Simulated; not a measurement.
# NbInPb2O6: where the electrons are, part 3 of 3

Aim: see in NbInPb2O6 how the density differs from that of free atoms, which states sit where, how the functional moves the density, how expansion changes the bonding charge and where an added electron goes. The geometry is as listed and is not relaxed.

DFT PBE, scalar-relativistic, plane waves, PAW. The steps go on from the part before.

## 7. Adding 0.25 electron a cell

A uniform background keeps the cell neutral, and the atoms stay fixed.

Contents of input.yaml:

```yaml
crystal:
  lattice:
    - [0.0, 4.154426, 4.154426]
    - [4.154426, 0.0, 4.154426]
    - [4.154426, 4.154426, 0.0]
  atoms:
    - { symbol: Nb, position: [0.0, 0.0, 0.0] }
    - { symbol: In, position: [0.5, 0.5, 0.5] }
    - { symbol: Pb, position: [0.75, 0.75, 0.75] }
    - { symbol: Pb, position: [0.25, 0.25, 0.25] }
    - { symbol: O, position: [0.241511, 0.758489, 0.758489] }
    - { symbol: O, position: [0.758489, 0.241511, 0.241511] }
    - { symbol: O, position: [0.758489, 0.758489, 0.241511] }
    - { symbol: O, position: [0.241511, 0.241511, 0.758489] }
    - { symbol: O, position: [0.758489, 0.241511, 0.758489] }
    - { symbol: O, position: [0.241511, 0.758489, 0.241511] }
total_charge: -0.25
basis:
  ecutwfc: 420
  fft_grid_basis: typed
kpoints:
  mp_grid: { grid: [6, 6, 6] }
hamiltonian:
  xc: pbe
  pseudopotentials: { kind: paw }
scf:
  occupations: { method: gaussian, width: 0.05 }
output:
  forces: true
  stress: true
  eigenvalues: true
  bader: true
  write_density: true
  volumetric_format: npy
```

Command:

```sh
$ dft run input.yaml --threads 2 --pin off --max-ram 4096MiB --backend cpu --events-out ev --progress --plain --runs-dir out
```

Standard output:

```text
Warning: RAYON_NUM_THREADS=2 ignored (pool sized by the plan → 2); use --threads N
Engine: dft, aarch64-unknown-linux-gnu
Pseudopotentials: kind: paw
Pseudopotential: Nb, paw, valence charge 13, recommended cutoff 420 eV (normal), Nb.paw
Pseudopotential: In, paw, valence charge 13, recommended cutoff 420 eV (normal), In.paw
Pseudopotential: Pb, paw, valence charge 14, recommended cutoff 420 eV (normal), Pb.paw
Pseudopotential: O, paw, valence charge 6, recommended cutoff 420 eV (normal), O.paw
Functional definition: PBE
  parameter kappa = 0.804
  parameter beta = 0.06672455060314922
  exchange = pbe_x(kappa = kappa, mu = beta*pi^2/3)
  correlation = pbe_c(beta = beta)
Crystal: 10 atoms, lattice volume = 143.405 Å³
Basis set: ecut = 420 eV, 2741 PW (Γ), exchange–correlation on 80×80×80 points (8 copies of the dense FFT grid, shifted against one another)
Bands: 56, of which v1, the nominal top of the filled ones, is band 45 counted from 1 (44 counted from 0)
Symmetry: 48 space group operations
Space group: Fm-3m (ITA 225), of the structure as read, at distance tolerance 5.2e-5 Å
k-points: 16 of 216
Non-local potential: Nb, projectors of the file, l = 0: 3, l = 1: 2, l = 2: 2, l = 3: 1
Non-local potential: In, projectors of the file, l = 0: 2, l = 1: 2, l = 2: 2, l = 3: 2
Non-local potential: Pb, projectors of the file, l = 0: 2, l = 1: 2, l = 2: 2, l = 3: 2
Non-local potential: O, projectors of the file, l = 0: 2, l = 1: 2, l = 2: 1
PAW form: soft (Blöchl's): semilocal exchange-correlation on the pseudo side does not see the compensation charge
PAW one-centre angular grid: Nb, 590 points (default); XC on 64 Gauss nodes
PAW one-centre angular grid: In, 590 points (default); XC on 64 Gauss nodes
PAW one-centre angular grid: Pb, 590 points (default); XC on 64 Gauss nodes
PAW one-centre angular grid: O, 110 points (default); XC on 64 Gauss nodes
Initial density: superposition of atomic densities (neutral atoms scaled as one to the charged cell's electrons: chi_scale 0, normalization atom), corrected by the library's trained network
Initial wavefunctions: pseudopotential atomic-orbital guess
Functional: x = pbe(κ = 0.804, μ = 0.2195149727645171), c = pbe(β = 0.06672455060314922)
SCF iter   1: F=—  HF=-37367.005626 eV  |F-HF|=—  |Δ(HF+E_count)|=         —  Δρ=6.76e-3  dr2=8.24e-2  ethr=1.77e-3  ⟨swp⟩=6.8  Hψ=3566  notcnv=0
preconditioner: auto → Resta (q_TF=auto, 2.526 Å⁻¹)  ε∞=5.1  [insulator: Δε(μ)=0.091 eV  Ē_g=13.816 eV  σ=0.050 eV  W_gap=0.77  n_scr=50 (ndim 8)  ℏωp=28.1 eV  f_vac=0.000  D(μ)=2.08/eV (n_scr^D=14)  ε∞_Penn≈5.1]
SCF iter   2: F=—  HF=-37366.986222 eV  |F-HF|=—  |Δ(HF+E_count)|=   1.94e-2  Δρ=2.62e-3  dr2=1.82e-2  ethr=9.13e-5  ⟨swp⟩=3.0  Hψ=1763  notcnv=0  defer=67
SCF iter   3: F=—  HF=-37366.981660 eV  |F-HF|=—  |Δ(HF+E_count)|=   4.56e-3  Δρ=7.32e-4  dr2=1.47e-3  ethr=2.02e-5  ⟨swp⟩=2.0  Hψ=1463  notcnv=0  defer=51
automatic band count: iteration 3 solves 55 bands in place of 56: the levels show a gap, and the empty bands left out lie too high to hold charge; the band table lists the bands solved (type scf.n_extra_bands for more)
SCF iter   4: F=—  HF=-37366.981440 eV  |F-HF|=—  |Δ(HF+E_count)|=   2.20e-4  Δρ=1.36e-4  dr2=4.34e-5  ethr=1.62e-6  ⟨swp⟩=2.0  Hψ=1127  notcnv=0  defer=51
SCF iter   5: F=—  HF=-37366.981414 eV  |F-HF|=—  |Δ(HF+E_count)|=   2.65e-5  Δρ=5.59e-5  dr2=6.21e-6  ethr=4.81e-8  ⟨swp⟩=2.8  Hψ=1681  notcnv=0  defer=51
SCF iter   6: F=—  HF=-37366.981414 eV  |F-HF|=—  |Δ(HF+E_count)|=   2.41e-7  Δρ=1.40e-5  dr2=2.13e-7  ethr=6.88e-9  ⟨swp⟩=2.2  Hψ=1242  notcnv=0  defer=51
SCF iter   7: F=-37366.981414 eV  HF=-37366.981414 eV  |F-HF|=6.96e-9  |Δ(HF+E_count)|=   2.32e-8  Δρ=2.99e-6  dr2=1.07e-8  ethr=1.11e-10  ⟨swp⟩=8.4  Hψ=3730  notcnv=0
SCF 1 converged in 7 iterations: F = -37366.981414 eV  dr2 = 1.07e-8
SCF converged after 7 iterations
Free energy (F): -37366.981414 eV
Harris-Foulkes:  -37366.981414 eV  (|F-HF|=6.96e-9)
Internal energy: -37366.978853 eV  (E = F + TS)
E sigma→0 (E₀):  -37366.980133 eV
Entropy (-TS):   -0.002561 eV (-0.256 meV/atom)
Fermi energy:    12.187888 eV
--- Per-component energies (eV) ---
  E_band       = -188.630264
  E_kinetic    = 2259.125042
  E_local      = -5668.269207  (includes V_loc(G=0)·N_el)
  E_nonlocal   = 1474.611675
  E_hartree    = 2089.012386
  E_xc         = -1276.430306
  E_vxc        = -1143.460789  (∫ρ·V_xc dr)
  E_paw        = -28984.589297  (= ΣΔE_a)
  E_vpaw       = -1288.671086  (= ΣTr[D̂ρ^β])
  E_aug_tail   = 0.014650  (compensation charges beyond the density's cutoff)
  E_ewald      = -7260.453796
  E_smearing   = -0.002561  (= −TS)
  E_closure    = 0.000000  (closes the sum)
  E_deformation_potential = -4.276193  (in the stress; not in F)
  Σ components = -37366.981414   (vs F -37366.981414, Δ=0.00e0)
--- Forces (eV/Å), atoms counted from 1 ---
  atom   1  Nb    -0.00000000     0.00000000    -0.00000000
  atom   2  In     0.00000000     0.00000000     0.00000000
  atom   3  Pb     0.00000000    -0.00000000    -0.00000000
  atom   4  Pb    -0.00000000    -0.00000000     0.00000000
  atom   5  O      0.43731022     0.00000000     0.00000000
  atom   6  O     -0.43731022    -0.00000000    -0.00000000
  atom   7  O      0.00000000    -0.00000000     0.43731022
  atom   8  O     -0.00000000    -0.00000000    -0.43731022
  atom   9  O     -0.00000000     0.43731022     0.00000000
  atom  10  O      0.00000000    -0.43731022    -0.00000000
  max |Σ_I F_I| component: 1.11e-16 eV/Å
--- Stress (GPa, compression-positive) ---
       -1.841102      -0.000000       0.000000
        0.000000      -1.841102      -0.000000
        0.000000      -0.000000      -1.841102
  P = ⅓ Tr σ = -1.8411 GPa (-18.411 kbar)
--- Band table (eV; the first three rows and the last of 16) ---
  k-point 0: bands = ["-45.4175", "-21.5623", "-21.5623", "-21.5623", "-7.9426", "-7.3694", "-7.3694", "-6.9802", "-6.9802", "-6.9802", "-6.4112", "-6.4112", "-6.4112", "-6.3845", "-6.3845", "-6.3317", "-6.3317", "-6.0161", "-6.0161", "-6.0161", "-2.8885", "-2.8885", "-2.8885", "-2.6387", "-2.6387", "3.0729", "3.4349", "3.6911", "4.9984", "4.9984", "4.9984", "5.8846", "5.8846", "5.8846", "6.4606", "6.4606", "8.2626", "8.2626", "8.2626", "8.3009", "8.3009", "8.3009", "9.2343", "9.2343", "9.2343", "12.5023", "12.5023", "12.5023", "14.9904", "15.2734", "15.2734", "15.2734", "15.7405", "15.7405", "15.7405"]
  k-point 1: bands = ["-45.4175", "-21.5625", "-21.5623", "-21.5623", "-7.8653", "-7.3322", "-7.3322", "-7.0099", "-6.9771", "-6.9771", "-6.4147", "-6.4147", "-6.4126", "-6.3903", "-6.3903", "-6.3368", "-6.3368", "-6.0865", "-6.0736", "-6.0736", "-2.8893", "-2.8866", "-2.8866", "-2.5953", "-2.5953", "2.9054", "3.0519", "3.8373", "5.0957", "5.0957", "5.5622", "5.5622", "5.6095", "6.1159", "6.7604", "6.7604", "8.1157", "8.1157", "8.2096", "8.3182", "8.4558", "8.4558", "9.1261", "9.1261", "9.1657", "12.4631", "12.6082", "12.6082", "14.6323", "14.8642", "15.1299", "15.1299", "15.3976", "15.3976", "15.6589"]
  k-point 2: bands = ["-45.4175", "-21.5629", "-21.5623", "-21.5623", "-7.6636", "-7.2432", "-7.2432", "-7.1119", "-6.9767", "-6.9767", "-6.4267", "-6.4267", "-6.4078", "-6.4078", "-6.4067", "-6.3344", "-6.3344", "-6.2404", "-6.1977", "-6.1977", "-2.8908", "-2.8829", "-2.8829", "-2.5092", "-2.5092", "2.5068", "2.7068", "4.2951", "5.0191", "5.0191", "5.5646", "5.5646", "5.9077", "6.8898", "6.9124", "6.9124", "7.9870", "7.9870", "8.3371", "8.4699", "8.7717", "8.7717", "8.8296", "8.8296", "8.9889", "12.3036", "12.8239", "12.8239", "13.4750", "14.1419", "14.8553", "14.8553", "14.9079", "14.9079", "15.9341"]
  k-point 15: bands = ["-45.4175", "-21.5628", "-21.5626", "-21.5625", "-7.5845", "-7.5559", "-7.1960", "-6.8296", "-6.8248", "-6.7180", "-6.4533", "-6.4369", "-6.4330", "-6.4323", "-6.4271", "-6.4147", "-6.3770", "-6.3360", "-6.2778", "-6.2629", "-2.8950", "-2.8821", "-2.8761", "-2.6677", "-2.5587", "2.2343", "2.3097", "3.5871", "5.3583", "6.3200", "6.3652", "6.6143", "6.6726", "6.9393", "6.9414", "7.0912", "7.4463", "7.9580", "7.9683", "8.1587", "8.2124", "8.4814", "8.5809", "8.8721", "9.0587", "12.2465", "13.1143", "13.2310", "13.3661", "13.5178", "13.9626", "14.0132", "14.2702", "14.5050", "14.5968"]
--- Bader charges: 10 sites ---
  site symbol  charge [e]  shift [e]
     0     Nb      2.7173     0.0027
     1     In      1.9016     0.0021
     2     Pb      1.2994     0.0000
     3     Pb      1.2994     0.0000
     4      O     -1.2446     0.0008
     5      O     -1.2446     0.0008
     6      O     -1.2446     0.0008
     7      O     -1.2446     0.0008
     8      O     -1.2446     0.0008
     9      O     -1.2446     0.0008
  estimated error of the sums over rays = 4.4e-4 e
```

It took 60 s on 2 threads of Arm Neoverse N1, shared host; peak memory 0.5 GiB.

Change of density for each electron added.

Density after less before, for each carrier, in a lattice plane of the grid's cell (edges 5.88 and 5.88 Å, at 0.242 of the third edge), which holds Pb and O.

Ten even steps from ' ' (-1.72 × 10⁻³ per Å³) to '@' (38.88 × 10⁻³ per Å³):
```
....        ....::----::::....      ............
....    ..      ....::::....      ..  ..........
........::::::..  ..........  ..::::::..........
........::==**==..  ........  ..--**++::..  ....
....  ..::++@@%%--..............--##@@**::..  ..
......  ..--****==................--****--..    
........    ..::::..................::::::..    
....::....        ......................      ..
::::::::::::..............................  ....
::----==------::..............................::
--==--------------::::......................::--
====::..    ..--==--::::....  ..............::--
====::  ..::..  ::==--::....  ..::--::..  ....--
--==::  --****--  ::----::..  ..--**##==..  ..::
::----  ::******::  ::----..    --##@@##--    ..
::----::  ::++**--  ..----::..  ..--====--..  ..
..::--==::    ..    ..--==--....  ....::....    
....::------::......::==----::....    ......    
......::::----------====--::::..................
..........::::----====--::::....................
```
Columns run along the first of these edges and rows up along the second, over one cell in 24 and 20 even steps from the bottom left corner. Atoms in the plane (fractional): Pb at (0.25, 0.25), O at (0.76, 0.24), O at (0.24, 0.76), O at (0.76, 0.76).

*Where does the doped charge go?*

In space (atomic cells sized by Bader volumes, not orbital character) the change of density that the added electron brings, screening included, divides as Pb about 50 %, O about 40 %, Nb little and In little; this need not match the band edge's orbital character.
There is almost no counter-flow of charge.

## 8. Results

This closing draws on all 3 parts.

| quantity | value |
| --- | --- |
| gap on the mesh | 2.41 eV |
| pressure | -2.0 GPa |
| Bader charges | Nb +2.74, In +1.92, Pb +1.38, O -1.23 e |
| the top of the valence band | O 2p (95 %) |
| the bottom of the conduction band | Pb 6p (65 %), O 2s (15 %) and O 2p (10 %) |
| with LDA | gap 2.29 eV, -11.7 GPa, 61 s against 62 s |
| at 106 % volume | -9.5 GPa, gap 2.19 eV, Bader Nb +2.71, In +1.90, Pb +1.37, O -1.23 e |

**Reading.** LDA has more density at the edge of the In core regions (up to 0.01 e/Å³) and less at the edge of the O core regions (by 0.02 e/Å³). Nb–O goes from 2.01 to 2.05 Å with the volume, and the deformation density at its midpoint from +0.03 to +0.04 e/Å³. In space (atomic cells sized by Bader volumes, not orbital character) the change of density that the added electron brings, screening included, divides as Pb about 50 %, O about 40 %, Nb little and In little; this need not match the band edge's orbital character. These runs have no spin-orbit coupling; with Pb it would split and shift bands. The final runs have no spin polarisation, so a magnetic state may lie lower.

These are semilocal Kohn-Sham gaps, which aren't the measured quantity. Such gaps usually fall short of the measured ones; spin-orbit coupling, left out here, narrows gaps with Pb, so the two errors partly cancel. In a charged cell the pressure and stress hold a term of the neutralising background, so they aren't those of the solid.
